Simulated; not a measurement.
**The first electron to leave Ga²⁺**

Aim: remove one electron from each of the outer sub-shells of Ga²⁺ ([Ar] 3d10 4s1) in turn, let the ion relax, and find the cheapest removal. The parent's configuration is the lowest that an earlier search found at this level.

Program: a radial shooting solver on a logarithmic mesh, Libxc functionals. Level of theory: Dirac Kohn-Sham, BLYP, spin-unpolarised, spherical densities, finite nucleus. These are calculated values, not measurements, unless marked.

1 further run of the same task is left out (set aside as unsound or not needed).

## Step 1: The system

| Quantity | Value |
| --- | --- |
| element | gallium (Z = 31) |
| charge | +2 |
| electrons | 29 |
| configuration | [Ar] 3d10 4s1 |
| nuclear rms radius | 3.9973 fm |

A shell typed twice in an input gives the lower j, then the higher j.

## Step 2: The parent, Ga²⁺

From an earlier run at this level the parent has E = -1943.408201 hartree and these outer levels (eV):

| level | occupation | energy (eV) |
| --- | --- | --- |
| 2p1/2 | 2 | -1137.8 |
| 2p3/2 | 4 | -1110.1 |
| 3s1/2 | 2 | -168.16 |
| 3p1/2 | 2 | -121.46 |
| 3p3/2 | 4 | -117.82 |
| 3d3/2 | 4 | -39.583 |
| 3d5/2 | 6 | -39.116 |
| 4s1/2 | 1 | -26.258 |

## Step 3: Remove 4s1/2: [Ar] 3d10

Input:

```text
Z 31
configuration [Ar] 3d10
relativity Dirac
functional b88,lyp
spin unpolarised
j_filling energy
nucleus finite rms 3.9973 fm
c 137.035999084
```

## Step 4: Remove 3d5/2: [Ar] 3d(3/2: 4, 5/2: 5) 4s1

Settings, as their differences from step 3:

```diff
@@ -1,3 +1,3 @@
 Z 31
-configuration [Ar] 3d10
+configuration [Ar] 3d4 3d5 4s1
 relativity Dirac
```

## Step 5: Remove 3d3/2: [Ar] 3d(3/2: 3, 5/2: 6) 4s1

Settings, as their differences from step 4:

```diff
@@ -1,3 +1,3 @@
 Z 31
-configuration [Ar] 3d4 3d5 4s1
+configuration [Ar] 3d3 3d6 4s1
 relativity Dirac
```

## Step 6: Remove 3p3/2: [Ne] 3s2 3p(1/2: 2, 3/2: 3) 3d10 4s1

Settings, as their differences from step 5:

```diff
@@ -1,3 +1,3 @@
 Z 31
-configuration [Ar] 3d3 3d6 4s1
+configuration [Ne] 3s2 3p2 3p3 3d10 4s1
 relativity Dirac
```

## Step 7: Ion rearranged (move 3d5/2 to 4p1/2 after a removal): [Ar] 3d(3/2: 4, 5/2: 5) 4p(1/2: 1, 3/2: 0)

Settings, as their differences from step 6:

```diff
@@ -1,3 +1,3 @@
 Z 31
-configuration [Ne] 3s2 3p2 3p3 3d10 4s1
+configuration [Ar] 3d4 3d5 4p1 4p0
 relativity Dirac
```

What does the calculation give? Wanted: for each run, case; final configuration; Δ-SCF; −ε of the level emptied.

**Answer**, as computed:

| case | final configuration | Δ-SCF (eV) | −ε of the level emptied (eV) |
| --- | --- | --- | --- |
| remove 4s1/2 | [Ar] 3d10 | 31.545 | 26.258 |
| remove 3d5/2 | [Ar] 3d(3/2: 4, 5/2: 5) 4s1 | 49.742 | 39.116 |
| remove 3d3/2 | [Ar] 3d(3/2: 3, 5/2: 6) 4s1 | 50.246 | 39.583 |
| ion rearranged (move 3d5/2 to 4p1/2 after a removal) | [Ar] 3d(3/2: 4, 5/2: 5) 4p(1/2: 1, 3/2: 0) | 59.448 | - |
| remove 3p3/2 | [Ne] 3s2 3p(1/2: 2, 3/2: 3) 3d10 4s1 | 129.34 | 117.82 |

**Reading.** The 4s1/2 electron leaves first, at 31.545 eV; the next cheapest, 3d5/2, costs 49.742 eV. 4s1/2 is also the highest occupied level of the parent. NIST lists 30.726 eV (measured), between the same two configurations. Spin polarisation and multiplet splitting are left out, so open shells lie too high by an amount that depends on their filling.

**Sources of the measured values.**

From NIST: ionisation energy of Ga²⁺ 30.7258 eV.

Timing: 6 timed runs behind this took 0.13 to 0.21 s of wall time each (median 0.16 s), on one thread (processor not recorded).
